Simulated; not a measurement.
# How KCl converges under other mixers and occupations

Wanted: the cost and the effect of other mixers, smearings and limits on one cell of KCl. System: KCl, its experimental structure (space group Fm-3m); the cell holds 2 atoms. Source: COD entry 9003119.

The COD cell was measured well above room temperature, so it is larger than a cold one.

Computed with an electronic-structure code (DFT PBE, PAW, plane waves, scalar-relativistic, unless a step's input says otherwise).

### 1 The starting structure

Symmetry: Fm-3m, No. 225, cubic system. Conventional cell: a = 6.336 Å, b = 6.336 Å, c = 6.336 Å, α = 90.00°, β = 90.00°, γ = 90.00°. K (site symmetry m-3m) is surrounded by 6 Cl at 3.17 Å. Cl (site symmetry m-3m) has 6 K at 3.17 Å as nearest neighbours.

Structure file:

```
CELL_PARAMETERS angstrom
0.00000 3.16805 3.16805
3.16805 0.00000 3.16805
3.16805 3.16805 0.00000
ATOMIC_POSITIONS crystal
K 0.00000 0.00000 0.00000
Cl 0.50000 0.50000 0.50000
```

In tables a label like Cl2 counts atoms in the order of input.yaml; a structure file may count by element.

Changes shown after the default run: Anderson, β 0.5, history 8, no preconditioner; tetrahedron occupations; Fermi–Dirac smearing, width 1.2 eV; Fermi–Dirac smearing, width 0.05 eV; MSR1 mixing, preconditioner Resta; Anderson, β 0.02, history 8, no preconditioner; Fermi–Dirac width 0.003 eV, no switch to direct minimisation; cutoff 700 eV; one k-point (Gamma), no switch to direct minimisation; Anderson, β 0.8, backtracking line search.

The search for lower states is off throughout, and inputs that name a mixer don't switch to direct minimisation unless they say so. Spin polarisation is off.

### 2 Default SCF settings

Contents of input.yaml:

```yaml
crystal:
  lattice:
    - [0.0, 3.16805, 3.16805]
    - [3.16805, 0.0, 3.16805]
    - [3.16805, 3.16805, 0.0]
  atoms:
    - { symbol: K, position: [0.0, 0.0, 0.0] }
    - { symbol: Cl, position: [0.5, 0.5, 0.5] }
hamiltonian:
  xc: pbe
  pseudopotentials: { kind: paw }
basis:
  ecutwfc: 420
kpoints:
  mp_grid: { grid: [5, 5, 5] }
scf:
  occupations: { method: fermi_dirac, width: 0.1 }
  lower_state_search: "off"
output:
  forces: true
  stress: true
  write_density: true
  write_potential: true
  elf: true
  volumetric_format: npy
```

The run is started by

```bash
$ dft run input.yaml --threads 2 --pin off --max-ram 5120MiB --backend cpu --events-out ev --progress --plain --runs-dir out
```

The log of the run, shortened:

```text
[...]
Pseudopotentials: kind: paw
Pseudopotential: K, paw, valence charge 9, recommended cutoff 420 eV (normal), K.paw
Pseudopotential: Cl, paw, valence charge 7, recommended cutoff 420 eV (normal), Cl.paw
Functional definition: PBE
[...]
Crystal: 2 atoms, lattice volume = 63.593 Å³
Basis set: ecut = 420 eV, 1243 PW (Γ), exchange–correlation on 60×60×60 points (8 copies of the dense FFT grid, shifted against one another)
Bands: 12, of which v1, the nominal top of the filled ones, is band 8 counted from 1 (7 counted from 0)
Symmetry: 48 space group operations
Space group: Fm-3m (ITA 225), of the structure as read, at distance tolerance 4.0e-5 Å
k-points: 10 of 125
[...]
SCF iter   1: F=—  HF=-2621.224838 eV  |F-HF|=—  |Δ(HF+E_count)|=         —  Δρ=2.21e-4  dr2=1.89e-5  ethr=1.77e-3  ⟨swp⟩=5.6  Hψ=739  notcnv=0
[...]
SCF iter   6: F=-2621.224542 eV  HF=-2621.224542 eV  |F-HF|=6.45e-10  |Δ(HF+E_count)|=   2.04e-8  Δρ=1.05e-6  dr2=8.41e-10  ethr=4.60e-10  ⟨swp⟩=5.8  Hψ=667  notcnv=0
[...]
SCF converged after 6 iterations
Free energy (F): -2621.224542 eV
[...]
E sigma→0 (E₀):  -2621.224542 eV
Fermi energy:    3.441370 eV
[...]
--- Forces (eV/Å), atoms counted from 1 ---
  atom   1  K     -0.00000000    -0.00000000    -0.00000000
  atom   2  Cl     0.00000000    -0.00000000     0.00000000
[...]
--- Stress (GPa, compression-positive) ---
        0.367763      -0.000000       0.000000
       -0.000000       0.367763       0.000000
        0.000000       0.000000       0.367763
  P = ⅓ Tr σ = 0.3678 GPa (3.678 kbar)
--- Band table (eV; the first three rows and the last of 10) ---
  k-point 0: bands = ["-26.5237", "-11.3760", "-9.9845", "-9.9845", "-9.9845", "0.7185", "0.7185", "0.7185", "5.8374", "9.0698", "9.0698", "9.0698"]
[...]
```

It took 3.5 s on 2 threads of Intel Xeon at 2.50GHz (Skylake/Cascade Lake), shared host; peak memory 0.3 GiB.

With the default settings (MSR1 mixing, preconditioner none) the run converges in 6 iterations, with a gap of 5.12 eV on the k-mesh.

The maps below are laid out on this run's own conventional cell (a, b, c = 6.336, 6.336, 6.336 Å).

Density in a lattice plane of the grid's cell (edges 6.34 and 6.34 Å, at 0.000 of the third edge), which holds K and Cl.

Ten even steps from ' ' (0.01 e/Å³) to '@' (4.11 e/Å³):
```
@@%%++::          ::----::----::          ::++%%
++==::            ..::------::..            ::==
....                  ......                  ..
                                                
                                                
                                                
....                  ......                  ..
----::..            ::==++==::            ..::--
::----::          ::++%%@@%%++::          ::----
  ..==::..        ::##@@@@@@##::        ..::==..
::----::          ::++%%@@%%++::          ::----
----::..            ::==++==::            ..::--
....                  ......                  ..
                                                
                                                
                                                
....                  ......                  ..
++==::            ..::------::..            ::==
@@%%++::          ::----::----::          ::++%%
@@@@##::        ..::==..  ..==::..        ::##@@
```
Columns run along the first of these edges and rows up along the second, over one cell in 24 and 20 even steps from the bottom left corner. Atoms in the plane (fractional): K at (0.00, 0.00), K at (0.50, 0.50), Cl at (0.00, 0.50), Cl at (0.50, 0.00).

ELF in the same plane.

Ten even steps from '0' (0.01) to '9' (0.87):
```
899950059997679995005999
999830058999999985003899
876300037899999873000367
110000013566766531000001
000000000000000000000000
766531000001110000013566
999873000367876300037899
999985003899999830058999
679995005999899950059997
159996016997579961069995
679995005999899950059997
999985003899999830058999
999873000367876300037899
766531000001110000013566
000000000000000000000000
110000013566766531000001
876300037899999873000367
999830058999999985003899
899950059997679995005999
579961069995159996016997
```
Columns run along the first of these edges and rows up along the second, over one cell in 24 and 20 even steps from the bottom left corner. Atoms in the plane (fractional): K at (0.00, 0.00), K at (0.50, 0.50), Cl at (0.00, 0.50), Cl at (0.50, 0.00).

Both are smooth fields of the valence electrons: close to the nuclei they are not physical.

Maxima of ELF outside the ion cores: 0.87 in the shell around Cl, 0.8 Å from Cl.

### 3 Anderson, β 0.5, history 8, no preconditioner

Changes to input.yaml since step 2:

```diff
@@ -18,2 +18,5 @@
   lower_state_search: "off"
+  algorithm: density_mixing
+  max_iter: 70
+  mixing: { algorithm: anderson, ndim: 8, beta: 0.5, preconditioner: none }
 output:
@@ -21,5 +24 @@
   stress: true
-  write_density: true
-  write_potential: true
-  elf: true
-  volumetric_format: npy
```

The run is started by

```bash
$ dft run input.yaml --threads 2 --pin off --max-ram 5120MiB --backend cpu --events-out ev --progress --plain --runs-dir out
```

The log of the run, shortened:

```text
[... 23 lines as in an earlier run ...]
SCF iter   1: F=—  HF=-2621.224838 eV  |F-HF|=—  |Δ(HF+E_count)|=         —  Δρ=2.21e-4  dr2=1.89e-5  ethr=1.77e-3  ⟨swp⟩=5.6  Hψ=739  notcnv=0
[...]
SCF iter   5: F=-2621.224542 eV  HF=-2621.224542 eV  |F-HF|=3.22e-9  |Δ(HF+E_count)|=   4.63e-7  Δρ=6.30e-6  dr2=3.26e-8  ethr=6.25e-10  ⟨swp⟩=3.0  Hψ=460  notcnv=0
[...]
SCF converged after 5 iterations
Stability not checked: this state was not tested for a lower state beside it, because the mixer in use, unlike msr1, does not test its closes by its own steps (another_mixer; see scf.mixing.algorithm and scf.lower_state_search)
Free energy (F): -2621.224542 eV
[...]
E sigma→0 (E₀):  -2621.224542 eV
Fermi energy:    3.441419 eV
[... 24 lines left out: energy terms, forces, stress ...]
```

Run time: 2 s. Hardware: 2 threads of Intel Xeon at 2.50GHz (Skylake/Cascade Lake), shared host; peak memory 0.29 GiB.

Compared with step 2: the same free energy; 5 iterations in place of 6.

### 4 Tetrahedron occupations

Changes to input.yaml since step 3:

```diff
@@ -16,7 +16,5 @@
 scf:
-  occupations: { method: fermi_dirac, width: 0.1 }
+  occupations: { method: tetrahedron }
   lower_state_search: "off"
-  algorithm: density_mixing
   max_iter: 70
-  mixing: { algorithm: anderson, ndim: 8, beta: 0.5, preconditioner: none }
 output:
```

The run is started by

```bash
$ dft run input.yaml --threads 2 --pin off --max-ram 5120MiB --backend cpu --events-out ev --progress --plain --runs-dir out
```

The log of the run, shortened:

```text
Warning: output.forces, output.stress, relax.cell or npt_langevin: where a Kohn–Sham band that disperses or a degenerate level is filled in part under the method tetrahedron, the forces or the stress that this run publishes need not agree with its energy (scf.occupations.method in the [...]
[... 23 lines as in an earlier run ...]
SCF iter   1: F=—  HF=-2621.224838 eV  |F-HF|=—  |Δ(HF+E_count)|=         —  Δρ=2.21e-4  dr2=1.88e-5  ethr=1.77e-3  ⟨swp⟩=6.3  Hψ=775  notcnv=0
[...]
SCF iter   5: F=-2621.224542 eV  HF=-2621.224542 eV  |F-HF|=5.38e-8  |Δ(HF+E_count)|=   3.10e-8  Δρ=9.54e-6  dr2=7.23e-8  ethr=6.25e-10  ⟨swp⟩=2.9  Hψ=470  notcnv=0
[...]
SCF converged after 5 iterations
Stability not checked: this state was not tested for a lower state beside it, because cold or Methfessel-Paxton smearing, or corrected tetrahedra, fill the levels in a way that the test cannot read (fill_not_monotonic; see scf.lower_state_search)
Free energy (F): -2621.224542 eV
[...]
E sigma→0 (E₀):  -2621.224542 eV
Fermi energy:    0.718246 eV
[...]
--- Forces (eV/Å), atoms counted from 1 ---
  atom   1  K     -0.00000000     0.00000000     0.00000000
  atom   2  Cl     0.00000000    -0.00000000    -0.00000000
[...]
--- Stress (GPa, compression-positive) ---
        0.367609       0.000000       0.000000
       -0.000000       0.367609       0.000000
        0.000000      -0.000000       0.367609
  P = ⅓ Tr σ = 0.3676 GPa (3.676 kbar)
--- Band table (eV; the first three rows and the last of 10) ---
  k-point 0: bands = ["-26.5236", "-11.3763", "-9.9844", "-9.9844", "-9.9844", "0.7182", "0.7182", "0.7182", "5.8373", "9.0698", "9.0698", "9.0698"]
[...]
```

Run time: 2.2 s. Hardware: 2 threads of Intel Xeon at 2.50GHz (Skylake/Cascade Lake), shared host; peak memory 0.3 GiB.

It takes 5 iterations (default 6). Against the default run: free energy unchanged, zero-width estimate unchanged.

### 5 Fermi–Dirac smearing, width 1.2 eV

Changes to input.yaml since step 4:

```diff
@@ -16,3 +16,3 @@
 scf:
-  occupations: { method: tetrahedron }
+  occupations: { method: fermi_dirac, width: 1.2 }
   lower_state_search: "off"
```

The run is started by

```bash
$ dft run input.yaml --threads 2 --pin off --max-ram 5120MiB --backend cpu --events-out ev --progress --plain --runs-dir out
```

The log of the run, shortened:

```text
band count auto-derived: 22 (N_el = 16.0; filled up to band 8; 12 by the electrons, moments and atoms)
[... 11 lines as in an earlier run ...]
Bands: 22, of which v1, the nominal top of the filled ones, is band 8 counted from 1 (7 counted from 0)
[... 11 lines as in an earlier run ...]
SCF iter   1: F=—  HF=-2621.715868 eV  |F-HF|=—  |Δ(HF+E_count)|=         —  Δρ=6.71e-3  dr2=7.25e-2  ethr=1.77e-3  ⟨swp⟩=7.8  Hψ=1360  notcnv=0
[...]
SCF iter   6: F=-2621.697719 eV  HF=-2621.697719 eV  |F-HF|=2.07e-8  |Δ(HF+E_count)|=   2.90e-7  Δρ=6.17e-6  dr2=1.91e-8  ethr=6.25e-10  ⟨swp⟩=4.1  Hψ=575  notcnv=0
[...]
SCF converged after 6 iterations
Free energy (F): -2621.697719 eV
[...]
E sigma→0 (E₀):  -2620.690239 eV
Entropy (-TS):   -2.014961 eV (-1007.481 meV/atom)
Fermi energy:    4.151211 eV
[...]
--- Forces (eV/Å), atoms counted from 1 ---
  atom   1  K     -0.00000000     0.00000000    -0.00000000
  atom   2  Cl     0.00000000     0.00000000    -0.00000000
[...]
--- Stress (GPa, compression-positive) ---
        1.912680       0.000000      -0.000000
        0.000000       1.912680       0.000000
       -0.000000       0.000000       1.912680
  P = ⅓ Tr σ = 1.9127 GPa (19.127 kbar)
```

Run time: 3.1 s. Hardware: 2 threads of Intel Xeon at 2.50GHz (Skylake/Cascade Lake), shared host; peak memory 0.3 GiB.

The count stays at 6. Against the default run: free energy shifted by -237 meV/atom, zero-width estimate shifted by +267 meV/atom, so these numbers say nothing of the material, pressure 1.9 GPa against 0.4.

### 6 Fermi–Dirac smearing, width 0.05 eV

Changes to input.yaml since step 5:

```diff
@@ -16,3 +16,3 @@
 scf:
-  occupations: { method: fermi_dirac, width: 1.2 }
+  occupations: { method: fermi_dirac, width: 0.05 }
   lower_state_search: "off"
```

The run is started by

```bash
$ dft run input.yaml --threads 2 --pin off --max-ram 5120MiB --backend cpu --events-out ev --progress --plain --runs-dir out
```

The log of the run, shortened:

```text
[... 23 lines as in an earlier run ...]
SCF iter   1: F=—  HF=-2621.224838 eV  |F-HF|=—  |Δ(HF+E_count)|=         —  Δρ=2.21e-4  dr2=1.89e-5  ethr=1.77e-3  ⟨swp⟩=5.6  Hψ=742  notcnv=0
[...]
SCF iter   6: F=-2621.224542 eV  HF=-2621.224542 eV  |F-HF|=6.46e-10  |Δ(HF+E_count)|=   1.77e-8  Δρ=1.05e-6  dr2=8.41e-10  ethr=4.60e-10  ⟨swp⟩=2.0  Hψ=398  notcnv=0
[...]
SCF converged after 6 iterations
Free energy (F): -2621.224542 eV
[...]
E sigma→0 (E₀):  -2621.224542 eV
Fermi energy:    3.329058 eV
[...]
--- Forces (eV/Å), atoms counted from 1 ---
  atom   1  K     -0.00000000    -0.00000000    -0.00000000
  atom   2  Cl     0.00000000    -0.00000000    -0.00000000
[...]
--- Stress (GPa, compression-positive) ---
        0.367763       0.000000      -0.000000
        0.000000       0.367763      -0.000000
        0.000000      -0.000000       0.367763
  P = ⅓ Tr σ = 0.3678 GPa (3.678 kbar)
```

Run time: 3.2 s. Hardware: 2 threads of Intel Xeon at 2.50GHz (Skylake/Cascade Lake), shared host; peak memory 0.3 GiB.

The count stays at 6. Against the default run: free energy unchanged, zero-width estimate unchanged.

### 7 MSR1 mixing, preconditioner Resta

Changes to input.yaml since step 6:

```diff
@@ -16,5 +16,7 @@
 scf:
-  occupations: { method: fermi_dirac, width: 0.05 }
+  occupations: { method: fermi_dirac, width: 0.1 }
   lower_state_search: "off"
+  algorithm: density_mixing
   max_iter: 70
+  mixing: { algorithm: msr1, preconditioner: resta }
 output:
```

The run is started by

```bash
$ dft run input.yaml --threads 2 --pin off --max-ram 5120MiB --backend cpu --events-out ev --progress --plain --runs-dir out
```

The log of the run, shortened:

```text
[... 23 lines as in an earlier run ...]
SCF iter   1: F=—  HF=-2621.224838 eV  |F-HF|=—  |Δ(HF+E_count)|=         —  Δρ=2.21e-4  dr2=1.89e-5  ethr=1.77e-3  ⟨swp⟩=5.6  Hψ=739  notcnv=0
[...]
SCF iter   6: F=-2621.224542 eV  HF=-2621.224542 eV  |F-HF|=4.84e-9  |Δ(HF+E_count)|=   5.39e-8  Δρ=2.84e-6  dr2=6.25e-9  ethr=6.25e-10  ⟨swp⟩=4.0  Hψ=349  notcnv=0
[...]
SCF converged after 6 iterations
Free energy (F): -2621.224542 eV
[...]
E sigma→0 (E₀):  -2621.224542 eV
Fermi energy:    3.441342 eV
[... 24 lines left out: energy terms, forces, stress ...]
```

Run time: 2.5 s. Hardware: 2 threads of Intel Xeon at 2.50GHz (Skylake/Cascade Lake), shared host; peak memory 0.3 GiB.

6 iterations, as in the default run; the same free energy.

(Continued in part 2 of 2.)
